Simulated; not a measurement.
# C12H10Cl2Si: one molecule under many settings

How do the results and run time of C12H10Cl2Si respond when the settings are drawn wide?

Method: the settings change from run to run; program: unnamed code, Gaussian basis.

## Step 1: The relaxed structure

The structure was relaxed beforehand with PBE0-D4 in a triple-zeta def2 set.

SMILES `Cl[Si](Cl)(c1ccccc1)c1ccccc1`, 25 atoms, charge 0, spin multiplicity 1.

Atoms are counted from 1 here; the program's logs count them from 0.

Bond lengths: Cl1–Si2 2.055 Å, Si2–Cl3 2.055 Å, Si2–C4 1.853 Å, Si2–C10 1.852 Å, C4–C5 1.395 Å, C4–C9 1.396 Å, C5–C6 1.386 Å, C5–H16 1.085 Å, C6–C7 1.387 Å, C6–H17 1.084 Å, C7–C8 1.387 Å, C7–H18 1.084 Å, C8–C9 1.386 Å, C8–H19 1.084 Å, C9–H20 1.085 Å, C10–C11 1.396 Å, C10–C15 1.395 Å, C11–C12 1.384 Å and more. Angles: Cl1–Si2–Cl3 107.2°, Cl1–Si2–C4 109.6°, Cl1–Si2–C10 108.7°, Cl3–Si2–C4 109.5°, Cl3–Si2–C10 109.0°, C4–Si2–C10 112.6°, Si2–C4–C5 121.0°, Si2–C4–C9 120.2°, C5–C4–C9 118.7°, C4–C5–C6 120.7°, C4–C5–H16 119.9°, C6–C5–H16 119.5°, C5–C6–C7 120.0°, C5–C6–H17 119.9°, C7–C6–H17 120.1°, C6–C7–C8 120.0°, C6–C7–H18 120.0°, C8–C7–H18 120.0° and more.

Coordinates:

```
Cl    2.43219   -2.20361   -0.34497
Si    1.22184   -0.87345    0.64999
Cl    1.87197   -0.80077    2.59823
C    -0.53081   -1.47367    0.60420
C    -1.40284   -1.22414    1.66449
C    -2.73325   -1.60622    1.59033
C    -3.20953   -2.24287    0.45400
C    -2.35390   -2.49864   -0.60761
C    -1.02415   -2.11624   -0.53270
C     1.42226    0.80087   -0.11563
C     2.68156    1.39125   -0.24019
C     2.81903    2.64613   -0.80726
C     1.69781    3.32982   -1.25939
C     0.44183    2.75618   -1.14303
C     0.30492    1.49821   -0.57391
H    -1.03701   -0.73481    2.56065
H    -3.39865   -1.41064    2.42339
H    -4.24929   -2.54468    0.39709
H    -2.72246   -3.00155   -1.49429
H    -0.36075   -2.32870   -1.36439
H     3.56355    0.86377    0.10842
H     3.80189    3.09413   -0.89873
H     1.80610    4.31262   -1.70420
H    -0.43428    3.28794   -1.49626
H    -0.68145    1.05486   -0.48734
```

## Step 2: PBE/aug-cc-pVTZ

This run has atoms shaken by 0.15 Å, D3(BJ) with three-body dispersion, high accuracy.

in.yaml

```yaml
crystal:
  periodic: [false, false, false]
  atoms:
    - {symbol: Cl, position_ang: [2.470898, -2.216806, -0.234901]}
    - {symbol: Si, position_ang: [1.177375, -0.846075, 0.467201]}
    - {symbol: Cl, position_ang: [1.874378, -0.729633, 2.301477]}
    - {symbol: C, position_ang: [-0.744886, -1.419152, 0.714556]}
    - {symbol: C, position_ang: [-1.459764, -1.286131, 1.529680]}
    - {symbol: C, position_ang: [-2.678880, -1.811664, 1.252886]}
    - {symbol: C, position_ang: [-3.165678, -2.275058, 0.590273]}
    - {symbol: C, position_ang: [-2.189394, -2.470108, -0.453801]}
    - {symbol: C, position_ang: [-0.978617, -2.213105, -0.389418]}
    - {symbol: C, position_ang: [1.514414, 0.745909, -0.200005]}
    - {symbol: C, position_ang: [2.611689, 1.578094, -0.273555]}
    - {symbol: C, position_ang: [2.716468, 2.783292, -0.797966]}
    - {symbol: C, position_ang: [1.544228, 3.225518, -1.187776]}
    - {symbol: C, position_ang: [0.416686, 3.194199, -1.272206]}
    - {symbol: C, position_ang: [0.215497, 1.546189, -0.498674]}
    - {symbol: H, position_ang: [-1.012162, -0.558196, 2.535227]}
    - {symbol: H, position_ang: [-3.560294, -1.434804, 2.505963]}
    - {symbol: H, position_ang: [-4.272540, -2.520349, 0.332534]}
    - {symbol: H, position_ang: [-2.707324, -3.166414, -1.333431]}
    - {symbol: H, position_ang: [-0.351800, -2.329425, -1.412880]}
    - {symbol: H, position_ang: [3.719252, 0.706962, 0.139829]}
    - {symbol: H, position_ang: [3.990151, 3.014537, -0.967470]}
    - {symbol: H, position_ang: [1.891919, 4.169513, -1.669379]}
    - {symbol: H, position_ang: [-0.259695, 3.179616, -1.358415]}
    - {symbol: H, position_ang: [-0.630758, 1.258818, -0.338659]}
basis:
  gaussian: {orbitals: aug-cc-pVTZ}
hamiltonian: {xc: {name: PBE}, dispersion: d3bjatm}
accuracy: high
output: {forces: true}
```

Run with:

```
$ dft run in.yaml --threads 11 --pin off --events-out ev --progress --plain --max-ram 166912MiB --backend cuda --devices 0, --max-vram 75GiB
```

Log:

```text
Functional definition: PBE
  name "PBE"
  cite "Perdew, Burke & Ernzerhof, Phys. Rev. Lett. 77, 3865 (1996) doi:10.1103/PhysRevLett.77.3865"
  parent pbe
  parameter kappa = 0.804
  parameter beta = 0.06672455060314922
  exchange = pbe_x(kappa = kappa, mu = beta*pi^2/3)
  correlation = pbe_c(beta = beta)
13484 factors; integrals over basis functions are off by at most 5.3e-8 eV
mean field evaluation 1: about -45346.3932 eV, gradient 2.0e2 eV
mean field evaluation 2: about -41393.6633 eV, gradient 9.6e2 eV
mean field evaluation 4: about -45194.0593 eV, gradient 2.1e2 eV
mean field evaluation 8: about -45471.9041 eV, gradient 5.9e-1 eV
mean field evaluation 16: about -45471.8939 eV, gradient 2.3e-8 eV
mean field -45471.89391535 eV, -1671.0612794322 hartree, gradient 2.7e-8 eV, S^2 0.000000; 0 other end points of the search recorded, 0 dependent functions left out
the calculation of the forces begins
reference -45471.89392564 eV, -1671.0612798105 hartree; 65, 65 occupied and 867, 867 virtual orbitals, 13484 factors
Total energy: -45472.90917756 eV, -1671.0985896303 hartree
Atom 0 at     2.470898    -2.216806    -0.234901 Å, force     0.477467    -1.214789    -1.241520 eV/Å
Atom 1 at     1.177375    -0.846075     0.467201 Å, force    -1.954357    -0.937793     0.946598 eV/Å
Atom 2 at     1.874378    -0.729633     2.301477 Å, force     0.788316     0.361350     3.183957 eV/Å
Atom 3 at    -0.744886    -1.419152     0.714556 Å, force    24.004374    -1.774856   -20.159709 eV/Å
Atom 4 at    -1.459764    -1.286131     1.529680 Å, force   -12.949927     7.210317    23.478206 eV/Å
Atom 5 at    -2.678880    -1.811664     1.252886 Å, force    28.384856    35.715309    57.621107 eV/Å
Atom 6 at    -3.165678    -2.275058     0.590273 Å, force   -36.844232   -34.223101   -51.385203 eV/Å
Atom 7 at    -2.189394    -2.470108    -0.453801 Å, force    -9.307788    -7.096850    -6.618318 eV/Å
Atom 8 at    -0.978617    -2.213105    -0.389418 Å, force     5.736551     0.737828    -4.890355 eV/Å
Atom 9 at     1.514414     0.745909    -0.200005 Å, force    -6.311973     5.009632    -1.759025 eV/Å
Atom 10 at     2.611689     1.578094    -0.273555 Å, force     4.976892    -6.635234     2.287552 eV/Å
Atom 11 at     2.716468     2.783292    -0.797966 Å, force     7.752405    -2.648230     1.678170 eV/Å
Atom 12 at     1.544228     3.225518    -1.187776 Å, force    16.728648     9.496484    -3.431518 eV/Å
Atom 13 at     0.416686     3.194199    -1.272206 Å, force    31.835524    -8.731102     9.754741 eV/Å
Atom 14 at     0.215497     1.546189    -0.498674 Å, force    12.970552     2.866938    -2.054104 eV/Å
Atom 15 at    -1.012162    -0.558196     2.535227 Å, force    -2.093560    -2.102295    -2.253389 eV/Å
Atom 16 at    -3.560294    -1.434804     2.505963 Å, force     1.536102    -0.544457    -1.937520 eV/Å
Atom 17 at    -4.272540    -2.520349     0.332534 Å, force     1.845106     0.053487     0.523473 eV/Å
Atom 18 at    -2.707324    -3.166414    -1.333431 Å, force     1.539144     1.733349     1.489620 eV/Å
Atom 19 at    -0.351800    -2.329425    -1.412880 Å, force    -0.813979     0.126163     2.700237 eV/Å
Atom 20 at     3.719252     0.706962     0.139829 Å, force    -2.506571     2.929388    -1.177637 eV/Å
Atom 21 at     3.990151     3.014537    -0.967470 Å, force    -4.185584     0.571606     0.158639 eV/Å
Atom 22 at     1.891919     4.169513    -1.669379 Å, force     0.091738     1.177407    -0.760381 eV/Å
Atom 23 at    -0.259695     3.179616    -1.358415 Å, force   -51.746525     1.684390    -7.858236 eV/Å
Atom 24 at    -0.630758     1.258818    -0.338659 Å, force    -9.953179    -3.764940     1.704616 eV/Å
Dipole moment:    -0.276139     0.274314    -0.616526 e Å
```

It took 22 s on 1 × H100 with 11 threads of AMD EPYC 7R13, shared host; peak host memory 4 GiB.

Largest force 73.495 eV/Å, dipole 3.50 D.

## Step 3: PBE-QIDH/def2-SVPD

Set apart from the defaults: a point charge of -1.00 e beside it, the search for lower states set to full.

in.yaml

```yaml
crystal:
  periodic: [false, false, false]
  atoms:
    - {symbol: Cl, position_ang: [2.432187, -2.203606, -0.344968]}
    - {symbol: Si, position_ang: [1.221844, -0.873454, 0.649991]}
    - {symbol: Cl, position_ang: [1.871967, -0.800766, 2.598233]}
    - {symbol: C, position_ang: [-0.530809, -1.473667, 0.604196]}
    - {symbol: C, position_ang: [-1.402843, -1.224140, 1.664494]}
    - {symbol: C, position_ang: [-2.733250, -1.606223, 1.590334]}
    - {symbol: C, position_ang: [-3.209529, -2.242872, 0.454000]}
    - {symbol: C, position_ang: [-2.353904, -2.498637, -0.607608]}
    - {symbol: C, position_ang: [-1.024151, -2.116239, -0.532704]}
    - {symbol: C, position_ang: [1.422262, 0.800867, -0.115631]}
    - {symbol: C, position_ang: [2.681562, 1.391250, -0.240190]}
    - {symbol: C, position_ang: [2.819035, 2.646131, -0.807261]}
    - {symbol: C, position_ang: [1.697812, 3.329816, -1.259394]}
    - {symbol: C, position_ang: [0.441831, 2.756181, -1.143032]}
    - {symbol: C, position_ang: [0.304924, 1.498213, -0.573908]}
    - {symbol: H, position_ang: [-1.037009, -0.734811, 2.560651]}
    - {symbol: H, position_ang: [-3.398651, -1.410638, 2.423386]}
    - {symbol: H, position_ang: [-4.249289, -2.544676, 0.397089]}
    - {symbol: H, position_ang: [-2.722460, -3.001549, -1.494285]}
    - {symbol: H, position_ang: [-0.360748, -2.328699, -1.364389]}
    - {symbol: H, position_ang: [3.563546, 0.863766, 0.108421]}
    - {symbol: H, position_ang: [3.801892, 3.094133, -0.898726]}
    - {symbol: H, position_ang: [1.806104, 4.312622, -1.704199]}
    - {symbol: H, position_ang: [-0.434275, 3.287935, -1.496261]}
    - {symbol: H, position_ang: [-0.681447, 1.054861, -0.487336]}
basis:
  gaussian: {orbitals: def2-SVPD, point_charges: [{charge: -1.00, position_ang: [7.865, -0.163, -0.896]}]}
hamiltonian: {xc: {name: PBE-QIDH}}
scf: {lower_state_search: full}
```

The command is unchanged.

Log:

```text
Functional definition: PBE-QIDH
  name "PBE-QIDH"
  cite "Brémond, Sancho-García, Pérez-Jiménez & Adamo, J. Chem. Phys. 141, 031101 (2014) doi:10.1063/1.4890314"
  cite "Perdew, Burke & Ernzerhof, Phys. Rev. Lett. 77, 3865 (1996) doi:10.1103/PhysRevLett.77.3865"
  parameter a = 3^(-1/3)
  parameter c = 1/3
  exchange = (1 - a)*pbe_x + a*exact_x
  correlation = (1 - c)*pbe_c + c*(mp2_os + mp2_ss)
3934 factors; integrals over basis functions are off by at most 9.1e-4 eV
mean field evaluation 1: about -45447.8820 eV, gradient 4.9e1 eV
mean field evaluation 2: about -45448.6048 eV, gradient 4.9e1 eV
mean field evaluation 4: about -45455.0942 eV, gradient 5.8e0 eV
mean field evaluation 8: about -45455.1881 eV, gradient 6.3e-1 eV
mean field evaluation 16: about -45455.1892 eV, gradient 8.4e-4 eV
mean field -45455.18916951 eV, -1670.4473913456 hartree, gradient 3.4e-6 eV, S^2 0.000000; 0 other end points of the search recorded, 0 dependent functions left out
27 core orbitals not correlated: weight in the atoms' cores, before any rotation towards them, 1.000 or more for the frozen orbitals, at most 0.000 for the correlated occupied ones
reference -45455.18919137 eV, -1670.4473921490 hartree; 38, 38 occupied and 333, 333 virtual orbitals, 3934 factors
second order -62.25749605 eV of doubles, -0.00000000 eV of singles
Total energy: -45475.94169005 eV, -1671.2100324090 hartree
```

Run time: 3.1 s. Hardware: 1 × H100 with 11 threads of AMD EPYC 7R13, shared host; peak host memory 2.7 GiB.

## Step 4: RPA/def2-mTZVP

Changes to in.yaml since step 3:

```diff
@@ -29,4 +29,4 @@
 basis:
-  gaussian: {orbitals: def2-SVPD, point_charges: [{charge: -1.00, position_ang: [7.865, -0.163, -0.896]}]}
-hamiltonian: {xc: {name: PBE-QIDH}}
-scf: {lower_state_search: full}
+  gaussian: {orbitals: def2-mTZVP}
+hamiltonian: {xc: {name: HF}}
+correlation: {method: rpa}
```

The command is unchanged.

Log:

```text
Functional definition: HF
  name "HF"
  cite "Fock, Z. Phys. 61, 126 (1930) doi:10.1007/BF01340294"
  parent pbe
  exchange = exact_x
  correlation = 0
3021 factors; integrals over basis functions are off by at most 1.0e-3 eV
mean field evaluation 1: about -45392.1048 eV, gradient 5.4e1 eV
mean field evaluation 2: about -45392.1327 eV, gradient 5.4e1 eV
mean field evaluation 4: about -45400.4955 eV, gradient 6.4e0 eV
mean field evaluation 8: about -45400.6169 eV, gradient 1.3e-1 eV
mean field -45400.61704637 eV, -1668.4419028106 hartree, gradient 3.4e-6 eV, S^2 0.000000; 0 other end points of the search recorded, 0 dependent functions left out; unrestricted orbitals would lower it
mean field evaluation 16: about -45400.7451 eV, gradient 7.0e-1 eV
27 core orbitals not correlated: weight in the atoms' cores, before any rotation towards them, 1.000 or more for the frozen orbitals, at most 0.000 for the correlated occupied ones
reference -45400.61704637 eV, -1668.4419028106 hartree; 38, 38 occupied and 259, 259 virtual orbitals, 3021 factors
Total energy: -45458.51838710 eV, -1670.5697378353 hartree
```

Run time: 2.5 s. Hardware: 1 × H100 with 11 threads of AMD EPYC 7R13, shared host; peak host memory 1.7 GiB.

## Step 5: RPA/ANO-RCC-VTZP

Set apart from the defaults: multiplicity 3, high accuracy.

Changes to in.yaml since step 4:

```diff
@@ -29,4 +29,6 @@
 basis:
-  gaussian: {orbitals: def2-mTZVP}
+  gaussian: {orbitals: ANO-RCC-VTZP}
+magnetization: {spin_polarized: true, initial_magnetization: 2}
 hamiltonian: {xc: {name: HF}}
 correlation: {method: rpa}
+accuracy: high
```

Launched as before.

Log:

```text
Functional definition: HF
  name "HF"
  cite "Fock, Z. Phys. 61, 126 (1930) doi:10.1007/BF01340294"
  parent pbe
  exchange = exact_x
  correlation = 0
11408 factors; integrals over basis functions are off by at most 3.7e-9 eV
mean field evaluation 1: about -45487.4148 eV, gradient 3.7e1 eV
mean field evaluation 2: about -45487.8205 eV, gradient 3.7e1 eV
mean field evaluation 4: about -45497.4255 eV, gradient 6.3e0 eV
mean field evaluation 8: about -45498.0392 eV, gradient 8.3e-1 eV
mean field evaluation 16: about -45498.1250 eV, gradient 3.7e-2 eV
mean field evaluation 32: about -45498.1898 eV, gradient 1.9e-8 eV
mean field evaluation 64: about -45498.0142 eV, gradient 2.9e-2 eV
mean field evaluation 96: about -45497.9261 eV, gradient 1.2e-2 eV
mean field evaluation 128: about -45484.7982 eV, gradient 3.9e1 eV
mean field evaluation 160: about -45498.1292 eV, gradient 3.1e-2 eV
mean field evaluation 192: about -45498.1249 eV, gradient 1.3e-8 eV
mean field -45498.18984263 eV, -1672.0276369359 hartree, gradient 2.6e-8 eV, S^2 2.726758; 9 other end points of the search recorded, 0 dependent functions left out
27 core orbitals not correlated: weight in the atoms' cores, before any rotation towards them, 1.000 or more for the frozen orbitals, at most 0.000 for the correlated occupied ones
reference -45498.18984263 eV, -1672.0276369359 hartree; 39, 37 occupied and 536, 538 virtual orbitals, 11408 factors
Total energy: -45571.18903842 eV, -1674.7103079005 hartree
Relativity: scalar
```

Run time: 88 s. Hardware: 1 × H100 with 11 threads of AMD EPYC 7R13, shared host; peak host memory 18 GiB.

⟨S²⟩ 2.727. The spin excess of 0.73 shows a contaminated determinant.

## Step 6: SPW92/6-31G

This run has relativity set to scalar.

Changes to in.yaml since step 5:

```diff
@@ -29,6 +29,3 @@
 basis:
-  gaussian: {orbitals: ANO-RCC-VTZP}
-magnetization: {spin_polarized: true, initial_magnetization: 2}
-hamiltonian: {xc: {name: HF}}
-correlation: {method: rpa}
-accuracy: high
+  gaussian: {orbitals: 6-31G}
+hamiltonian: {xc: {name: SPW92}, pseudopotentials: {relativity: scalar}}
```

Run with:

```
$ dft run in.yaml --threads 11 --pin off --events-out ev --progress --plain --max-ram 166912MiB --backend cpu
```

Log:

```text
Functional definition: SPW92
  name "SPW92"
  cite "Dirac, Proc. Camb. Phil. Soc. 26, 376 (1930) doi:10.1017/S0305004100016108"
  cite "Slater, Phys. Rev. 81, 385 (1951) doi:10.1103/PhysRev.81.385"
  cite "Perdew & Wang, Phys. Rev. B 45, 13244 (1992) doi:10.1103/PhysRevB.45.13244"
  exchange = slater_x
  correlation = pw_c
2897 factors; their error is unknown
mean field evaluation 1: about -45366.6031 eV, gradient 8.2e1 eV
mean field evaluation 2: about -45343.7370 eV, gradient 1.2e2 eV
mean field evaluation 4: about -45385.1660 eV, gradient 8.7e0 eV
mean field evaluation 8: about -45385.3830 eV, gradient 3.9e-1 eV
mean field evaluation 16: about -45385.1531 eV, gradient 7.3e-4 eV
mean field -45385.15312651 eV, -1667.8736142377 hartree, gradient 2.8e-5 eV, S^2 0.000000; 0 other end points of the search recorded, 0 dependent functions left out
reference -45385.15316697 eV, -1667.8736157243 hartree; 65, 65 occupied and 102, 102 virtual orbitals, 2897 factors
Total energy: -45385.15316697 eV, -1667.8736157243 hartree
Relativity: scalar
```

Run time: 1.3 s. Hardware: 11 threads of AMD EPYC 7R13, shared host; peak memory 0.4 GiB.

## Step 7: B97/def2-SVP

Set apart from the defaults: coordinates scaled by 1.12, finite nuclei.

in.yaml

```yaml
crystal:
  periodic: [false, false, false]
  atoms:
    - {symbol: Cl, position_ang: [2.724049, -2.468038, -0.386364]}
    - {symbol: Si, position_ang: [1.368466, -0.978269, 0.727990]}
    - {symbol: Cl, position_ang: [2.096603, -0.896858, 2.910020]}
    - {symbol: C, position_ang: [-0.594506, -1.650507, 0.676700]}
    - {symbol: C, position_ang: [-1.571184, -1.371037, 1.864233]}
    - {symbol: C, position_ang: [-3.061240, -1.798970, 1.781175]}
    - {symbol: C, position_ang: [-3.594672, -2.512016, 0.508480]}
    - {symbol: C, position_ang: [-2.636372, -2.798473, -0.680521]}
    - {symbol: C, position_ang: [-1.147049, -2.370187, -0.596628]}
    - {symbol: C, position_ang: [1.592934, 0.896971, -0.129507]}
    - {symbol: C, position_ang: [3.003350, 1.558200, -0.269013]}
    - {symbol: C, position_ang: [3.157320, 2.963667, -0.904133]}
    - {symbol: C, position_ang: [1.901549, 3.729394, -1.410521]}
    - {symbol: C, position_ang: [0.494851, 3.086923, -1.280195]}
    - {symbol: C, position_ang: [0.341515, 1.677998, -0.642777]}
    - {symbol: H, position_ang: [-1.161450, -0.822989, 2.867930]}
    - {symbol: H, position_ang: [-3.806490, -1.579914, 2.714193]}
    - {symbol: H, position_ang: [-4.759204, -2.850038, 0.444739]}
    - {symbol: H, position_ang: [-3.049156, -3.361735, -1.673599]}
    - {symbol: H, position_ang: [-0.404038, -2.608143, -1.528116]}
    - {symbol: H, position_ang: [3.991171, 0.967418, 0.121432]}
    - {symbol: H, position_ang: [4.258119, 3.465429, -1.006574]}
    - {symbol: H, position_ang: [2.022837, 4.830136, -1.908702]}
    - {symbol: H, position_ang: [-0.486388, 3.682487, -1.675813]}
    - {symbol: H, position_ang: [-0.763220, 1.181444, -0.545817]}
basis:
  gaussian: {orbitals: def2-SVP, nuclear_model: gaussian}
hamiltonian: {xc: {name: B97}}
output: {forces: true}
```

Run with:

```
$ dft run in.yaml --threads 11 --pin off --events-out ev --progress --plain --max-ram 166912MiB --backend cuda --devices 0, --max-vram 75GiB
```

Log:

```text
Functional definition: B97
  name "B97"
  cite "Becke, J. Chem. Phys. 107, 8554 (1997) doi:10.1063/1.475007"
  parameter cx = 0.1943
  parameter cx0 = 0.8094
  parameter cx1 = 0.5073
  parameter cx2 = 0.7481
  parameter css0 = 0.1737
  parameter css1 = 2.3487
  parameter css2 = -2.4868
  parameter cos0 = 0.9454
  parameter cos1 = 0.7471
  parameter cos2 = -4.5961
  exchange = spin_sum(e_x_unif_s*poly(b97_u_x, cx0, cx1, cx2)) + cx*exact_x
  correlation = spin_sum(e_c_pw_same_spin*poly(b97_u_same, css0, css1, css2))
      + integral(e_c_pw_opposite_spin*poly(b97_u_opposite, cos0, cos1, cos2))
2769 factors; integrals over basis functions are off by at most 1.2e-3 eV
mean field evaluation 1: about -45487.0807 eV, gradient 5.5e1 eV
mean field evaluation 2: about -45477.6288 eV, gradient 8.0e1 eV
mean field evaluation 4: about -45496.1287 eV, gradient 9.4e0 eV
mean field evaluation 8: about -45496.6968 eV, gradient 1.2e0 eV
mean field evaluation 16: about -45496.7011 eV, gradient 1.1e-3 eV
mean field -45496.70113614 eV, -1671.9729279815 hartree, gradient 3.4e-5 eV, S^2 0.000000; 0 other end points of the search recorded, 0 dependent functions left out
the calculation of the forces begins
reference -45496.70117318 eV, -1671.9729293426 hartree; 65, 65 occupied and 207, 207 virtual orbitals, 2769 factors
Total energy: -45496.70117318 eV, -1671.9729293426 hartree
Atom 0 at     2.724049    -2.468038    -0.386364 Å, force    -1.528796     1.661885     1.240232 eV/Å
Atom 1 at     1.368466    -0.978269     0.727990 Å, force    -0.112381     0.154576    -0.094909 eV/Å
Atom 2 at     2.096603    -0.896858     2.910020 Å, force    -0.841925    -0.103026    -2.425844 eV/Å
Atom 3 at    -0.594506    -1.650507     0.676700 Å, force    -2.411080    -0.558357    -0.204829 eV/Å
Atom 4 at    -1.571184    -1.371037     1.864233 Å, force    -0.686366    -0.849439    -1.412932 eV/Å
Atom 5 at    -3.061240    -1.798970     1.781175 Å, force     1.271438    -0.402534    -1.597874 eV/Å
Atom 6 at    -3.594672    -2.512016     0.508480 Å, force     1.962717     0.548557     0.118521 eV/Å
Atom 7 at    -2.636372    -2.798473    -0.680521 Å, force     0.704814     0.943559     1.716136 eV/Å
Atom 8 at    -1.147049    -2.370187    -0.596628 Å, force    -1.176716     0.259348     1.326342 eV/Å
Atom 9 at     1.592934     0.896971    -0.129507 Å, force     0.274420     2.225352    -0.990385 eV/Å
Atom 10 at     3.003350     1.558200    -0.269013 Å, force    -1.400605     0.985967    -0.628564 eV/Å
Atom 11 at     3.157320     2.963667    -0.904133 Å, force    -1.877686    -0.875523     0.178466 eV/Å
Atom 12 at     1.901549     3.729394    -1.410521 Å, force    -0.223606    -1.846795     0.829789 eV/Å
Atom 13 at     0.494851     3.086923    -1.280195 Å, force     1.709707    -0.998729     0.666741 eV/Å
Atom 14 at     0.341515     1.677998    -0.642777 Å, force     1.606578     0.790575    -0.180089 eV/Å
Atom 15 at    -1.161450    -0.822989     2.867930 Å, force    -1.002342    -1.404727    -2.553624 eV/Å
Atom 16 at    -3.806490    -1.579914     2.714193 Å, force     1.903509    -0.551954    -2.367713 eV/Å
Atom 17 at    -4.759204    -2.850038     0.444739 Å, force     2.959294     0.859343     0.161737 eV/Å
Atom 18 at    -3.049156    -3.361735    -1.673599 Å, force     1.058783     1.433598     2.520927 eV/Å
Atom 19 at    -0.404038    -2.608143    -1.528116 Å, force    -1.858796     0.599321     2.387216 eV/Å
Atom 20 at     3.991171     0.967418     0.121432 Å, force    -2.523098     1.491822    -0.993118 eV/Å
Atom 21 at     4.258119     3.465429    -1.006574 Å, force    -2.796770    -1.282553     0.263655 eV/Å
Atom 22 at     2.022837     4.830136    -1.908702 Å, force    -0.308085    -2.796463     1.266236 eV/Å
Atom 23 at    -0.486388     3.682487    -1.675813 Å, force     2.489043    -1.522892     1.009467 eV/Å
Atom 24 at    -0.763220     1.181444    -0.545817 Å, force     2.807948     1.239088    -0.235584 eV/Å
Dipole moment:    -0.594955     0.410227    -0.310039 e Å
```

It took 2.5 s on 1 × H100 with 11 threads of AMD EPYC 7R13, shared host; peak host memory 1.1 GiB.

Largest force 3.095 eV/Å, dipole 3.78 D.

(Part 1 of 2 ends here.)
